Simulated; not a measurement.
# CH4B2Te: single points with varied inputs, part 2 of 2

Gaussian basis; the settings change from run to run. Earlier steps stand in the parts before.

### 9 wB97X/def2-TZVPP

Set apart from the defaults: unrestricted orbitals.

Input file in.yaml:

```yaml
crystal:
  periodic: [false, false, false]
  atoms:
    - {symbol: B, position_ang: [-0.578706, 0.402565, -0.284825]}
    - {symbol: B, position_ang: [0.540981, 1.314000, 0.488699]}
    - {symbol: Te, position_ang: [0.712637, -0.617656, 1.465026]}
    - {symbol: C, position_ang: [-0.033640, -1.029734, -0.574048]}
    - {symbol: H, position_ang: [-1.758673, 0.584097, -0.162737]}
    - {symbol: H, position_ang: [1.048913, 2.334318, 0.811161]}
    - {symbol: H, position_ang: [0.876499, -1.171598, -1.146228]}
    - {symbol: H, position_ang: [-0.715909, -1.873291, -0.652949]}
basis:
  gaussian: {orbitals: def2-TZVPP}
magnetization: {spin_polarized: true, initial_magnetization: 0}
hamiltonian: {xc: {name: wB97X}}
output: {forces: true}
```

Launch:

```console
$ dft run in.yaml --threads 2 --pin off --events-out ev --progress --plain --max-ram 4352MiB
```

Standard output:

```text
Functional definition: wB97X
  name "wB97X"
  cite "Chai & Head-Gordon, J. Chem. Phys. 128, 084106 (2008) doi:10.1063/1.2834918"
  cite "Becke, J. Chem. Phys. 107, 8554 (1997) doi:10.1063/1.475007"
  parameter omega = 0.3/bohr
  parameter cx = 0.157706
  parameter cx1 = 0.726479
  parameter cx2 = 1.04760
  parameter cx3 = -5.70635
  parameter cx4 = 13.2794
  parameter css1 = -4.33879
  parameter css2 = 18.2308
  parameter css3 = -31.7430
  parameter css4 = 17.2901
  parameter cos1 = 2.37031
  parameter cos2 = -11.3995
  parameter cos3 = 6.58405
  parameter cos4 = -3.78132
  # The coefficients of nought are those of the uniform gas.
  exchange = spin_sum(e_x_unif_sr(omega)*poly(b97_u_x, 1 - cx, cx1, cx2, cx3, cx4)) + cx*exact_x_sr(omega)
      + exact_x_lr(omega)
  correlation = spin_sum(e_c_pw_same_spin*poly(b97_u_same, 1, css1, css2, css3, css4))
      + integral(e_c_pw_opposite_spin*poly(b97_u_opposite, 1, cos1, cos2, cos3, cos4))
1165 factors; their error is unknown
295 factors; integrals over basis functions are off by at most 1.2e-5 eV
mean field evaluation 1: about -9744.3202 eV, gradient 2.8e1 eV
mean field evaluation 2: about -9744.2168 eV, gradient 3.0e1 eV
mean field evaluation 4: about -9748.5532 eV, gradient 1.1e0 eV
mean field evaluation 8: about -9748.5714 eV, gradient 5.7e-2 eV
mean field evaluation 16: about -9748.5988 eV, gradient 3.0e-4 eV
mean field -9748.59876480 eV, -358.2543967688 hartree, gradient 4.0e-5 eV, S^2 0.000000; 0 other end points of the search recorded, 0 dependent functions left out
the calculation of the forces begins
reference -9748.59872972 eV, -358.2543954797 hartree; 22, 22 occupied and 177, 177 virtual orbitals, 1165 factors
Total energy: -9748.59872972 eV, -358.2543954797 hartree
Atom 0 at    -0.578706     0.402565    -0.284825 Å, force    -0.154129    -0.028517    -0.101350 eV/Å
Atom 1 at     0.540981     1.314000     0.488699 Å, force     0.084888     0.007223     0.155069 eV/Å
Atom 2 at     0.712637    -0.617656     1.465026 Å, force    -0.039195     0.032024    -0.113558 eV/Å
Atom 3 at    -0.033640    -1.029734    -0.574048 Å, force     0.119892    -0.080741     0.120439 eV/Å
Atom 4 at    -1.758673     0.584097    -0.162737 Å, force     0.062963    -0.005599     0.010738 eV/Å
Atom 5 at     1.048913     2.334318     0.811161 Å, force    -0.019315    -0.012667    -0.052001 eV/Å
Atom 6 at     0.876499    -1.171598    -1.146228 Å, force    -0.083330     0.004633     0.007747 eV/Å
Atom 7 at    -0.715909    -1.873291    -0.652949 Å, force     0.028225     0.083644    -0.027084 eV/Å
Dipole moment:     0.163164    -0.158697     0.023593 e Å
```

Wall time 20 s (2 threads of Arm Neoverse V2, shared host); peak memory 0.72 GiB.

Largest force 0.188 eV/Å, dipole 1.10 D, ⟨S²⟩ 0.000.

### 10 B2PLYP/def2-TZVPD

This run has a point charge of -1.00 e beside it, high accuracy.

in.yaml: that of step 9 with these lines changed.

```diff
@@ -12,5 +12,5 @@
 basis:
-  gaussian: {orbitals: def2-TZVPP}
-magnetization: {spin_polarized: true, initial_magnetization: 0}
-hamiltonian: {xc: {name: wB97X}}
+  gaussian: {orbitals: def2-TZVPD, point_charges: [{charge: -1.00, position_ang: [5.280, 0.308, -0.890]}]}
+hamiltonian: {xc: {name: B2PLYP}}
+accuracy: high
 output: {forces: true}
```

Launched as before.

Standard output:

```text
Functional definition: B2PLYP
  name "B2PLYP"
  cite "Grimme, J. Chem. Phys. 124, 034108 (2006) doi:10.1063/1.2148954"
  cite "Becke, Phys. Rev. A 38, 3098 (1988) doi:10.1103/PhysRevA.38.3098"
  cite "Lee, Yang & Parr, Phys. Rev. B 37, 785 (1988) doi:10.1103/PhysRevB.37.785"
  parameter a = 0.53
  parameter c = 0.27
  exchange = (1 - a)*b88_x + a*exact_x
  correlation = (1 - c)*lyp_c + c*(mp2_os + mp2_ss)
3527 factors; integrals over basis functions are off by at most 3.4e-9 eV
mean field evaluation 1: about -9726.2177 eV, gradient 5.1e1 eV
mean field evaluation 2: about -9726.2605 eV, gradient 5.1e1 eV
mean field evaluation 4: about -9733.4714 eV, gradient 5.9e0 eV
mean field evaluation 8: about -9733.5451 eV, gradient 5.3e-1 eV
mean field evaluation 16: about -9733.5467 eV, gradient 8.0e-4 eV
mean field -9733.54667580 eV, -357.7012427006 hartree, gradient 3.1e-8 eV, S^2 0.000000; 0 other end points of the search recorded, 0 dependent functions left out
7 core orbitals not correlated: weight in the atoms' cores, before any rotation towards them, 1.000 or more for the frozen orbitals, at most 0.000 for the correlated occupied ones
reference -9733.54670337 eV, -357.7012437139 hartree; 15, 15 occupied and 184, 184 virtual orbitals, 3527 factors
second order -27.18073509 eV of doubles, -0.00000000 eV of singles
the calculation of the forces begins
mean field evaluation 32: about -9733.5467 eV, gradient 3.1e-8 eV
Total energy: -9740.88550184 eV, -357.9709395833 hartree
Atom 0 at    -0.578706     0.402565    -0.284825 Å, force    -0.169931     0.076673     0.022166 eV/Å
Atom 1 at     0.540981     1.314000     0.488699 Å, force     0.162816     0.166378    -0.075486 eV/Å
Atom 2 at     0.712637    -0.617656     1.465026 Å, force     0.162728    -0.092447     0.255591 eV/Å
Atom 3 at    -0.033640    -1.029734    -0.574048 Å, force    -0.018357    -0.045090    -0.209269 eV/Å
Atom 4 at    -1.758673     0.584097    -0.162737 Å, force     0.021109    -0.012675    -0.055858 eV/Å
Atom 5 at     1.048913     2.334318     0.811161 Å, force    -0.100484    -0.119699    -0.014751 eV/Å
Atom 6 at     0.876499    -1.171598    -1.146228 Å, force     0.001865     0.026710     0.055900 eV/Å
Atom 7 at    -0.715909    -1.873291    -0.652949 Å, force     0.009001     0.016802     0.006130 eV/Å
Dipole moment:     0.468476    -0.150981    -0.045170 e Å
```

It took 63 s on 2 threads of Arm Neoverse V2, shared host; peak memory 1.2 GiB.

Largest force 0.317 eV/Å, dipole 2.37 D.

### 11 The runs in one table

```tsv
level	charge	multiplicity	geometry	functions	energy (eV)	time
revPBE/def2-SVPD	0	1	relaxed	127	-9746.350	2.1 s
RPA/ANO-RCC-VTZP	0	1	relaxed	214	-187254.238	2.3 min
wB97X/ANO-RCC-VTZP	0	1	relaxed	214	-187329.284	20 s
CAM-B3LYP/def2-TZVPD	0	1	shaken	206	-9743.855	4.8 s
B3LYP5/def2-SVPD	1	2	shaken	127	-9734.361	11 s
SPW92/ANO-RCC-VTZP	1	2	relaxed, point charge	214	-187118.452	17 s
B97M-V/def2-mTZVPP	-1	2	shaken	113	-9748.204	61 s
wB97X/def2-TZVPP	0	1	relaxed	199	-9748.599	20 s
B2PLYP/def2-TZVPD	0	1	relaxed, point charge	206	-9740.886	63 s
```

### 12 Summary of results

The summary covers parts 1 to 2.

| quantity | value |
| --- | --- |
| runs | 9 |
| quickest | revPBE/def2-SVPD, 2.1 s |
| slowest | RPA/ANO-RCC-VTZP, 2.3 min |
| spread of total energies, same state and geometry | 177582.9 eV |
| dipole, same state and geometry | 1.10 to 1.41 D |

**Reading.** Run time spans a factor of 65, from revPBE/def2-SVPD to RPA/ANO-RCC-VTZP. The jobs differ in tasks and options as well as level. Total energies at one charge and spin differ by 177583 eV between levels, so only differences within one level mean anything. Some of these runs are scalar-relativistic and others not, which shifts the totals of all-electron atoms past neon by eV; core potentials, where a basis has them, take the core out of the total altogether. At the PBE0-D4/def2-TZVP geometry and in the same state, runs without warnings or point charges leave forces up to 0.92 eV/Å (revPBE/def2-SVPD).
